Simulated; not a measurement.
# BaTiO3: scans of the energy surface, part 3 of 3

Aim: for BaTiO3, disturb the structure and relax it again and break the symmetry and see whether a relaxation comes back.

DFT r2SCAN, scalar-relativistic, plane waves, PAW. Earlier steps stand in the parts before.

## Step 8: Relaxing from there

File input.yaml:

```yaml
crystal:
  lattice:
    - [2.8050327047, 1.614232546, 2.3467695271]
    - [-2.8217870974, 1.5942007535, 2.3812674628]
    - [-0.0257252375, -3.2645424885, 2.4034803053]
  atoms:
    - { symbol: Ba, position: [0.0013913844, -0.0007338353, 0.0019318794] }
    - { symbol: Ti, position: [0.516038539, 0.5183398599, 0.5156233479] }
    - { symbol: O, position: [0.4907924142, 0.4929595815, 0.9820569477] }
    - { symbol: O, position: [0.4900777002, 0.9797459662, 0.4896340417] }
    - { symbol: O, position: [0.9803999619, 0.4883884275, 0.489453783] }
basis:
  ecutwfc: 500
kpoints:
  mp_grid: { grid: [6, 6, 6] }
hamiltonian:
  xc: r2scan
scf:
  occupations: { method: gaussian, width: 0.05 }
output:
  forces: true
  stress: true
  eigenvalues: true
relax:
  adjacent_minimum: "off"
  f_tol: 0.01
  max_steps: 80
  cell: { stress_tol: 0.1 }
```

Command:

```console
$ dft run input.yaml --threads 1 --pin off --max-ram 2560MiB --backend cpu --events-out ev --progress --plain --runs-dir out
```

What it wrote:

```text
Warning: RAYON_NUM_THREADS=1 ignored (pool sized by the plan → 1); use --threads N
Engine: dft, aarch64-unknown-linux-gnu
Pseudopotentials: kind: paw
Pseudopotential: Ba, paw, valence charge 10, recommended cutoff 500 eV (meta_gga), Ba.paw
Pseudopotential: Ti, paw, valence charge 12, recommended cutoff 500 eV (meta_gga), Ti.paw
Pseudopotential: O, paw, valence charge 6, recommended cutoff 500 eV (meta_gga), O.paw
Functional definition: r2SCAN
  parameter k0 = 0.174
  parameter k1 = 0.065
  parameter a1 = 4.9479
  exchange = r2scan_x(k0 = k0, k1 = k1, a1 = a1)
  correlation = r2scan_c
Crystal: 5 atoms, lattice volume = 65.117 Å³
Basis set: ecut = 500 eV, 1663 PW (Γ), exchange–correlation on 120×120×120 points (64 copies of the dense FFT grid, shifted against one another)
Bands: 25, of which v1, the nominal top of the filled ones, is band 20 counted from 1 (19 counted from 0)
Symmetry: 1 space group operations
Space group: P1 (ITA 1), of the structure as read, at distance tolerance 4.0e-5 Å
k-points: 112 of 216 (time reversal used)
Non-local potential: Ba, projectors of the file, l = 0: 3, l = 1: 2, l = 2: 2, l = 3: 2
Non-local potential: Ti, projectors of the file, l = 0: 3, l = 1: 2, l = 2: 3, l = 3: 1
Non-local potential: O, projectors of the file, l = 0: 2, l = 1: 2, l = 2: 1
PAW form: soft (Blöchl's): semilocal exchange-correlation on the pseudo side does not see the compensation charge
PAW frozen core: Ba, regenerated for the run's functional (the file was generated under x = pbe(κ = 0.804, μ = 0.2195149727645171), c = pbe(β = 0.06672455060314922))
PAW frozen core: Ti, regenerated for the run's functional (the file was generated under x = pbe(κ = 0.804, μ = 0.2195149727645171), c = pbe(β = 0.06672455060314922))
PAW frozen core: O, regenerated for the run's functional (the file was generated under x = pbe(κ = 0.804, μ = 0.2195149727645171), c = pbe(β = 0.06672455060314922))
PAW one-centre angular grid: Ba, 302 points (default); XC on 160 Gauss nodes
PAW one-centre angular grid: Ti, 590 points (default); XC on 160 Gauss nodes
PAW one-centre angular grid: O, 302 points (default); XC on 160 Gauss nodes
Initial density: superposition of atomic densities (neutral atoms: chi_scale 0, normalization atom), corrected by the library's trained network
Initial wavefunctions: pseudopotential atomic-orbital guess
Functional: x = r2scan, c = r2scan; τ floored in thin density (d = 2e-4 eV/Å³)
SCF iter   1: F=—  HF=-10183.699099 eV  |F-HF|=—  |Δ(HF+E_count)|=         —  Δρ=2.08e-2  dr2=3.56e-1  dr2_τ=2.46e-1  ethr=1.77e-3  ⟨swp⟩=6.1  Hψ=14091  notcnv=0
preconditioner: auto → Resta (q_TF=auto, 2.515 Å⁻¹)  ε∞=4.9  [insulator: Δε(μ)=3.253 eV  Ē_g=13.182 eV  σ=0.050 eV  W_gap=1.00  n_scr=18 (ndim 8)  ℏωp=26.0 eV  f_vac=0.000  D(μ)=0.00/eV (n_scr^D=0)  ε∞_Penn≈4.9]
SCF iter   2: F=—  HF=-10183.804634 eV  |F-HF|=—  |Δ(HF+E_count)|=   1.06e-1  Δρ=1.10e-2  dr2=4.84e-2  dr2_τ=1.96e-2  ethr=8.89e-4  ⟨swp⟩=3.5  Hψ=6335  notcnv=0  defer=112
SCF iter   3: F=—  HF=-10183.798031 eV  |F-HF|=—  |Δ(HF+E_count)|=   6.60e-3  Δρ=3.56e-3  dr2=5.58e-3  dr2_τ=4.19e-4  ethr=1.21e-4  ⟨swp⟩=2.0  Hψ=4144  notcnv=0  defer=112
SCF iter   4: F=—  HF=-10183.797285 eV  |F-HF|=—  |Δ(HF+E_count)|=   7.46e-4  Δρ=1.48e-3  dr2=9.99e-4  dr2_τ=1.58e-4  ethr=1.40e-5  ⟨swp⟩=2.0  Hψ=4927  notcnv=0  defer=112
SCF iter   5: F=—  HF=-10183.797147 eV  |F-HF|=—  |Δ(HF+E_count)|=   1.38e-4  Δρ=3.28e-4  dr2=5.27e-5  dr2_τ=4.38e-6  ethr=2.50e-6  ⟨swp⟩=2.8  Hψ=4383  notcnv=0  defer=112
SCF iter   6: F=—  HF=-10183.797149 eV  |F-HF|=—  |Δ(HF+E_count)|=   2.39e-6  Δρ=9.11e-5  dr2=6.12e-6  dr2_τ=4.27e-7  ethr=1.32e-7  ⟨swp⟩=2.1  Hψ=3867  notcnv=0  defer=112
SCF iter   7: F=—  HF=-10183.797148 eV  |F-HF|=—  |Δ(HF+E_count)|=   4.70e-7  Δρ=4.55e-5  dr2=1.24e-6  dr2_τ=1.28e-7  ethr=1.53e-8  ⟨swp⟩=2.0  Hψ=3730  notcnv=0  defer=112
SCF iter   8: F=-10183.797148 eV  HF=-10183.797148 eV  |F-HF|=1.90e-8  |Δ(HF+E_count)|=   2.05e-7  Δρ=7.05e-6  dr2=3.29e-8  dr2_τ=3.93e-9  ethr=2.50e-10  ⟨swp⟩=8.5  Hψ=15110  notcnv=0
SCF 1 converged in 8 iterations: F = -10183.797148 eV  dr2 = 3.29e-8
relax step   1: F+E_penalty+E_count = -10183.79714827 eV  Δ(F+E_penalty+E_count) = +0.000e0 eV  max|allowed force component| = 2.036e-1 eV/Å  Δτ_max = 0.0000 Å  P = +0.374 GPa  Ω = 65.117 Å³  (8 SCF iters, dr2 threshold 1.00e-7 eV, accepted)
Crystal: 5 atoms, lattice volume = 65.299 Å³
Basis set: ecut = 500 eV, 1677 PW (Γ), exchange–correlation on 120×120×120 points (64 copies of the dense FFT grid, shifted against one another)
Initial density: handed on by an earlier stage of this run
Initial wavefunctions: those handed on with the density
iter 1 solved again at ethr=5.07e-5 eV; its pass at ethr=3.10e-3 eV (dr2=2.03e-2 eV) is discarded
SCF iter   1: F=—  HF=-10183.672816 eV  |F-HF|=—  |Δ(HF+E_count)|=         —  Δρ=5.82e-3  dr2=2.06e-2  dr2_τ=1.52e-1  ethr=5.07e-5  ⟨swp⟩=1.7  Hψ=17235  notcnv=0
preconditioner: auto → Resta (q_TF=auto, 2.514 Å⁻¹)  ε∞=5.2  [insulator: Δε(μ)=2.777 eV  Ē_g=12.755 eV  σ=0.050 eV  W_gap=1.00  n_scr=18 (ndim 8)  ℏωp=26.0 eV  f_vac=0.000  D(μ)=0.00/eV (n_scr^D=0)  ε∞_Penn≈5.2]
SCF iter   2: F=—  HF=-10183.752908 eV  |F-HF|=—  |Δ(HF+E_count)|=   8.01e-2  Δρ=3.35e-3  dr2=6.93e-3  dr2_τ=4.21e-4  ethr=5.07e-5  ⟨swp⟩=2.0  Hψ=5561  notcnv=0
SCF iter   3: F=—  HF=-10183.752857 eV  |F-HF|=—  |Δ(HF+E_count)|=   5.10e-5  Δρ=1.18e-3  dr2=6.74e-4  dr2_τ=1.15e-4  ethr=1.73e-5  ⟨swp⟩=2.0  Hψ=4410  notcnv=0
SCF iter   4: F=—  HF=-10183.753067 eV  |F-HF|=—  |Δ(HF+E_count)|=   2.10e-4  Δρ=5.96e-4  dr2=1.16e-4  dr2_τ=1.62e-5  ethr=1.68e-6  ⟨swp⟩=2.1  Hψ=4426  notcnv=0
SCF iter   5: F=—  HF=-10183.753140 eV  |F-HF|=—  |Δ(HF+E_count)|=   7.30e-5  Δρ=3.05e-4  dr2=3.51e-5  dr2_τ=4.28e-6  ethr=2.90e-7  ⟨swp⟩=2.0  Hψ=4789  notcnv=0
SCF iter   6: F=—  HF=-10183.753160 eV  |F-HF|=—  |Δ(HF+E_count)|=   1.93e-5  Δρ=2.00e-4  dr2=2.21e-5  dr2_τ=2.59e-6  ethr=8.77e-8  ⟨swp⟩=2.0  Hψ=4495  notcnv=0
SCF iter   7: F=-10183.753157 eV  HF=-10183.753157 eV  |F-HF|=1.33e-7  |Δ(HF+E_count)|=   3.00e-6  Δρ=2.96e-5  dr2=3.56e-7  dr2_τ=6.94e-8  ethr=1.25e-9  ⟨swp⟩=5.0  Hψ=16133  notcnv=0
SCF 2 converged in 7 iterations: F = -10183.753157 eV  dr2 = 3.56e-7
relax step   2: F+E_penalty+E_count = -10183.75315681 eV  Δ(F+E_penalty+E_count) = +4.399e-2 eV  max|allowed force component| = 2.812e-1 eV/Å  Δτ_max = 0.0544 Å  P = +0.076 GPa  Ω = 65.299 Å³  energy of the carried Pulay correction = -7.800e-5 eV  (7 SCF iters, dr2 threshold 5.00e-7 eV, rejected (line search))
Crystal: 5 atoms, lattice volume = 65.278 Å³
Basis set: ecut = 500 eV, 1683 PW (Γ), exchange–correlation on 120×120×120 points (64 copies of the dense FFT grid, shifted against one another)
iter 1 solved again at ethr=2.38e-5 eV; its pass at ethr=3.10e-3 eV (dr2=9.54e-3 eV) is discarded
SCF iter   1: F=—  HF=-10183.803993 eV  |F-HF|=—  |Δ(HF+E_count)|=         —  Δρ=3.94e-3  dr2=9.94e-3  dr2_τ=6.95e-2  ethr=2.38e-5  ⟨swp⟩=2.0  Hψ=16616  notcnv=0
preconditioner: auto → Resta (q_TF=auto, 2.514 Å⁻¹)  ε∞=5.1  [insulator: Δε(μ)=2.858 eV  Ē_g=12.796 eV  σ=0.050 eV  W_gap=1.00  n_scr=18 (ndim 8)  ℏωp=26.0 eV  f_vac=0.000  D(μ)=0.00/eV (n_scr^D=0)  ε∞_Penn≈5.1]
SCF iter   2: F=—  HF=-10183.835443 eV  |F-HF|=—  |Δ(HF+E_count)|=   3.15e-2  Δρ=2.20e-3  dr2=3.08e-3  dr2_τ=1.93e-4  ethr=2.38e-5  ⟨swp⟩=2.0  Hψ=5453  notcnv=0
SCF iter   3: F=—  HF=-10183.835468 eV  |F-HF|=—  |Δ(HF+E_count)|=   2.51e-5  Δρ=1.39e-3  dr2=1.11e-3  dr2_τ=1.53e-4  ethr=7.71e-6  ⟨swp⟩=2.0  Hψ=4167  notcnv=0
SCF iter   4: F=—  HF=-10183.835371 eV  |F-HF|=—  |Δ(HF+E_count)|=   9.76e-5  Δρ=4.11e-4  dr2=7.68e-5  dr2_τ=1.04e-5  ethr=2.77e-6  ⟨swp⟩=2.1  Hψ=4208  notcnv=0
SCF iter   5: F=—  HF=-10183.835404 eV  |F-HF|=—  |Δ(HF+E_count)|=   3.38e-5  Δρ=2.19e-4  dr2=1.41e-5  dr2_τ=1.67e-6  ethr=1.92e-7  ⟨swp⟩=2.4  Hψ=4993  notcnv=0
SCF iter   6: F=—  HF=-10183.835414 eV  |F-HF|=—  |Δ(HF+E_count)|=   9.91e-6  Δρ=1.20e-4  dr2=7.86e-6  dr2_τ=1.14e-6  ethr=3.52e-8  ⟨swp⟩=2.0  Hψ=4592  notcnv=0
SCF iter   7: F=—  HF=-10183.835416 eV  |F-HF|=—  |Δ(HF+E_count)|=   1.50e-6  Δρ=1.65e-5  dr2=7.32e-8  dr2_τ=1.99e-8  ethr=1.96e-8  ⟨swp⟩=2.0  Hψ=4357  notcnv=0
SCF iter   8: F=—  HF=-10183.835416 eV  |F-HF|=—  |Δ(HF+E_count)|=  4.62e-10  Δρ=5.55e-6  dr2=7.92e-9  dr2_τ=1.13e-9  ethr=1.83e-10  ⟨swp⟩=2.5  Hψ=4713  notcnv=0
SCF iter   9: F=—  HF=-10183.835416 eV  |F-HF|=—  |Δ(HF+E_count)|=   8.12e-9  Δρ=9.39e-7  dr2=3.90e-10  dr2_τ=4.84e-11  ethr=1.98e-11  ⟨swp⟩=2.0  Hψ=4502  notcnv=0
SCF iter  10: F=—  HF=-10183.835416 eV  |F-HF|=—  |Δ(HF+E_count)|=  1.24e-10  Δρ=7.09e-7  dr2=2.68e-10  dr2_τ=3.68e-11  ethr=1.00e-12  ⟨swp⟩=5.0  Hψ=11320  notcnv=0
SCF iter  11: F=-10183.835416 eV  HF=-10183.835416 eV  |F-HF|=9.09e-12  |Δ(HF+E_count)|=  5.64e-11  Δρ=1.19e-7  dr2=7.89e-12  dr2_τ=8.70e-13  ethr=1.00e-12  ⟨swp⟩=4.4  Hψ=9314  notcnv=0
SCF 3 converged in 11 iterations: F = -10183.835416 eV  dr2 = 7.89e-12
relax step   3: F+E_penalty+E_count = -10183.83541577 eV  Δ(F+E_penalty+E_count) = -3.827e-2 eV  max|allowed force component| = 9.191e-2 eV/Å  Δτ_max = 0.0144 Å  P = -0.180 GPa  Ω = 65.278 Å³  energy of the carried Pulay correction = -6.886e-5 eV  (11 SCF iters, accepted)
[... 12 lines left out ...]
relax step   4: F+E_penalty+E_count = -10183.83714965 eV  Δ(F+E_penalty+E_count) = -1.734e-3 eV  max|allowed force component| = 6.816e-2 eV/Å  Δτ_max = 0.0125 Å  P = -0.024 GPa  Ω = 64.984 Å³  energy of the carried Pulay correction = +5.687e-5 eV  (7 SCF iters, dr2 threshold 5.00e-7 eV, accepted)
[... 11 lines left out ...]
relax step   5: F+E_penalty+E_count = -10183.83756043 eV  Δ(F+E_penalty+E_count) = -4.108e-4 eV  max|allowed force component| = 1.379e-2 eV/Å  Δτ_max = 0.0089 Å  P = +0.129 GPa  Ω = 65.094 Å³  energy of the carried Pulay correction = +9.715e-6 eV  (6 SCF iters, dr2 threshold 2.90e-7 eV, accepted)
[... 8 lines left out ...]
relax step   6: F+E_penalty+E_count = -10183.83756454 eV  Δ(F+E_penalty+E_count) = -4.106e-6 eV  max|allowed force component| = 1.314e-3 eV/Å  Δτ_max = 0.0005 Å  P = +0.009 GPa  Ω = 65.136 Å³  energy of the carried Pulay correction = -8.235e-6 eV  (4 SCF iters, dr2 threshold 4.74e-8 eV, accepted)
Initial wavefunctions: pseudopotential atomic-orbital guess (no wavefunctions were taken with the density)
iter 1 solved again at ethr=3.12e-8 eV; its pass at ethr=3.10e-3 eV (dr2=1.25e-5 eV) is discarded
SCF iter   1: F=—  HF=-10183.837477 eV  |F-HF|=—  |Δ(HF+E_count)|=         —  Δρ=1.38e-4  dr2=4.85e-7  dr2_τ=1.88e-6  ethr=3.12e-8  ⟨swp⟩=3.0  Hψ=22000  notcnv=0
SCF iter   2: F=—  HF=-10183.837513 eV  |F-HF|=—  |Δ(HF+E_count)|=   3.59e-5  Δρ=7.01e-5  dr2=1.28e-7  dr2_τ=1.40e-6  ethr=1.21e-9  ⟨swp⟩=2.0  Hψ=4578  notcnv=0
SCF iter   3: F=—  HF=-10183.837524 eV  |F-HF|=—  |Δ(HF+E_count)|=   1.08e-5  Δρ=9.68e-6  dr2=5.64e-8  dr2_τ=9.13e-9  ethr=3.19e-10  ⟨swp⟩=2.0  Hψ=4792  notcnv=0
SCF iter   4: F=—  HF=-10183.837524 eV  |F-HF|=—  |Δ(HF+E_count)|=   9.99e-9  Δρ=1.62e-6  dr2=6.90e-10  dr2_τ=2.70e-10  ethr=1.41e-10  ⟨swp⟩=2.8  Hψ=4891  notcnv=0
SCF iter   5: F=-10183.837524 eV  HF=-10183.837524 eV  |F-HF|=4.18e-11  |Δ(HF+E_count)|=   1.47e-9  Δρ=3.71e-7  dr2=6.74e-11  dr2_τ=1.95e-11  ethr=1.00e-12  ⟨swp⟩=4.4  Hψ=10557  notcnv=0
SCF 7 converged in 5 iterations: F = -10183.837524 eV  dr2 = 6.74e-11
relax step   7: F+E_penalty+E_count = -10183.83752410 eV  Δ(F+E_penalty+E_count) = +4.044e-5 eV  max|allowed force component| = 1.245e-3 eV/Å  Δτ_max = 0.0000 Å  P = +0.010 GPa  Ω = 65.136 Å³  stress off target by 1.55e-2 GPa  SCF on the basis re-selected at this cell (its energy is not comparable with the rows above)  (5 SCF iters)
basis re-selected at this cell: Δ(F+E_penalty+E_count) = +4.044e-5 eV, ΔP = +0.000 GPa vs the last step (what re-selecting the basis moved, of the pressure what is left beyond the Pulay correction that the steps carried, after the strain that the cell walked since its last selection, with what the two solves' SCF thresholds leave and, on support functions, any second-order correction that the steps lacked; it is no measure of the basis error at this ecutwfc). This SCF's stress stands 1.55e-2 GPa from its target on what of the cell is left free (relax.cell.stress_tol is 1.00e-1 GPa) and its largest allowed force component is 1.25e-3 eV/Å (relax.f_tol is 1.00e-2 eV/Å): within both
SCF converged after 5 iterations
Free energy (F): -10183.837524 eV
Harris-Foulkes:  -10183.837524 eV  (|F-HF|=4.18e-11)
Internal energy: -10183.837524 eV  (E = F + TS)
E sigma→0 (E₀):  -10183.837524 eV
Fermi energy:    11.139074 eV
--- Per-component energies (eV) ---
  E_band       = -181.762372
  E_kinetic    = 974.159258
  E_local      = -2139.513245  (includes V_loc(G=0)·N_el)
  E_nonlocal   = 199.852549
  E_hartree    = 836.284681
  E_xc         = -475.247039
  E_vxc        = -604.271627  (∫ρ·V_xc dr)
  E_paw        = -6785.310496  (= ΣΔE_a)
  E_vpaw       = -321.426585  (= ΣTr[D̂ρ^β])
  E_aug_tail   = 0.003180  (compensation charges beyond the density's cutoff)
  E_vtau       = 36.864527  (kinetic-family band-sum trace: ∫τ·v_τ [+ j·A + Jᵃ·Aᵃ] dr)
  E_ewald      = -2793.787548
  E_core_change = -0.278864  (= ΣΔE_core)
  E_smearing   = -0.000000  (= −TS)
  E_closure    = 0.000000  (closes the sum)
  Σ components = -10183.837524   (vs F -10183.837524, Δ=0.00e0)
--- Forces (eV/Å), atoms counted from 1 ---
  atom   1  Ba    -0.00003816     0.00001700     0.00123181
  atom   2  Ti     0.00014996     0.00027172    -0.00094873
  atom   3  O      0.00001263    -0.00076692    -0.00016528
  atom   4  O     -0.00055319     0.00007444    -0.00011772
  atom   5  O      0.00042645     0.00040786    -0.00006832
  max |Σ_I F_I| component: 6.83e-5 eV/Å
--- Stress (GPa, compression-positive) ---
        0.007055       0.000696      -0.000684
        0.000696       0.006664      -0.000803
       -0.000684      -0.000803       0.015359
  P = ⅓ Tr σ = 0.0097 GPa (0.097 kbar)
--- Band table (eV; the first three rows and the last of 112) ---
  k-point 0: bands = ["-48.7850", "-23.9784", "-23.9782", "-23.9751", "-15.6181", "-8.0081", "-7.3841", "-7.3839", "-0.3884", "-0.3877", "-0.3876", "7.4752", "7.4753", "7.4812", "8.3473", "8.3475", "8.6206", "9.1601", "9.2823", "9.2823", "12.5727", "12.5735", "12.7280", "14.5791", "14.5794"]
  k-point 1: bands = ["-48.7848", "-23.9910", "-23.9777", "-23.9754", "-15.5884", "-8.0249", "-7.3766", "-7.3563", "-0.3497", "-0.3487", "-0.2969", "7.0264", "7.4063", "7.4226", "8.1062", "8.1280", "8.4663", "8.7665", "9.1693", "9.2171", "12.6097", "12.9072", "12.9390", "14.5756", "15.1970"]
  k-point 2: bands = ["-48.7843", "-24.0176", "-23.9767", "-23.9745", "-15.5277", "-8.1356", "-7.3618", "-7.2089", "-0.2712", "-0.2661", "-0.1170", "6.1951", "7.1933", "7.2114", "7.7977", "7.8109", "8.1722", "8.2985", "8.8895", "8.9579", "12.6822", "13.5113", "13.6308", "14.5608", "15.9796"]
  k-point 111: bands = ["-48.7824", "-24.0262", "-24.0261", "-24.0224", "-15.3556", "-7.1858", "-7.1701", "-7.1697", "-1.0668", "-1.0666", "-1.0564", "5.3895", "6.0358", "6.0358", "7.3568", "7.3570", "7.4076", "9.6831", "9.6835", "9.7057", "14.3805", "14.5575", "14.5578", "16.9640", "16.9646"]
--- Relaxed structure (6 steps of the walk, 5 accepted, 1 SCFs on fresh bases) ---
  F+E_penalty+E_count = -10183.83752410 eV   max|allowed force component| = 1.245e-3 eV/Å   (the final SCF, on the basis selected at the relaxed cell)
  cell:  # Å, volume = 65.1361 Å³
    - [2.8399255569956976, 1.6396183830572895, 2.3312064512700115]
    - [-2.8399651047513865, 1.6396529339350998, 2.3312282883554745]
    - [1.1667587345500288e-5, -3.279503078553233, 2.331372966253004]
  atoms:
    - { symbol: Ba, position: [0.0027460572922591, 0.002749923936562977, 0.002769561526510831] }
    - { symbol: Ti, position: [0.5162192141459704, 0.5162321376608049, 0.5162735520988692] }
    - { symbol: O, position: [0.48977746528826505, 0.4897808853543565, 0.9801434912740656] }
    - { symbol: O, position: [0.4897715702152305, 0.9801788552352253, 0.48975196666790055] }
    - { symbol: O, position: [0.9801856927582746, 0.48975819761304995, 0.48976142813265433] }
```

Run time: 5.9 min. Hardware: 1 thread of Arm Neoverse V1, shared host; peak memory 0.55 GiB.

Relaxation path:

| step | E - E(step 1) (eV/cell) | largest force component (eV/Å) | pressure (GPa) | volume (Å³) |
| --- | --- | --- | --- | --- |
| 1 | 0.0000 | 0.2036 | 0.37 | 65.12 |
| 2 | 0.0440 | 0.2812 | 0.08 | 65.30 |
| 3 | -0.0383 | 0.0919 | -0.18 | 65.28 |
| 4 | -0.0400 | 0.0682 | -0.02 | 64.98 |
| 5 | -0.0404 | 0.0138 | 0.13 | 65.09 |
| 6 | -0.0404 | 0.0013 | 0.01 | 65.14 |
| 7 | -0.0404 | 0.0012 | 0.01 | 65.14 |

Step 1 is the start. Step 7 repeats the geometry before it on a plane-wave basis chosen anew for that cell, so its energy need not be comparable with the rows above. Step 2 was tried and not accepted.

|  | before | after | change |
| --- | --- | --- | --- |
| a (Å) | 3.998 | 4.023 | +0.6 % |
| b (Å) | 4.022 | 4.023 | 0.0 % |
| c (Å) | 4.054 | 4.024 | -0.7 % |
| α (°) | 87.92 | 89.80 | +2.1 % |
| β (°) | 88.94 | 89.80 | +1.0 % |
| γ (°) | 89.12 | 89.80 | +0.8 % |
| volume (Å³/atom) | 13.02 | 13.03 | 0.0 % |
| shortest distance (Å) | 1.856 | 1.872 | +0.8 % |
| space group (0.01 Å) | P1 | R3m | changed |

## Step 9: Results

The summary covers parts 1 to 3. Changes of volume or cell count from the first structure of part 1.

| quantity | value |
| --- | --- |
| cost of the disturbance (symmetry broken, then relaxed, step 3) | 92.5 meV/atom |
| end of the relaxation, from the reference (symmetry broken, then relaxed, step 3) | +0.0 meV/atom |
| final space group (symmetry broken, then relaxed, step 3) | R3m (tolerance 0.05 Å; reference R3m) |
| volume change (symmetry broken, then relaxed, step 3) | +0.03 % |
| cost of the disturbance (test of stability by relaxation, step 6) | 8.1 meV/atom |
| end of the relaxation, from the reference (test of stability by relaxation, step 6) | +0.0 meV/atom |
| final space group (test of stability by relaxation, step 6) | R3m (tolerance 0.05 Å; reference R3m) |
| volume change (test of stability by relaxation, step 6) | -0.01 % |

What this shows: Symmetry broken, then relaxed, step 3: it comes back to the reference (within 1.5 meV/atom), so the structure resists this disturbance. Test of stability by relaxation, step 6: it comes back to the reference (within 1.5 meV/atom), so the structure resists this disturbance.
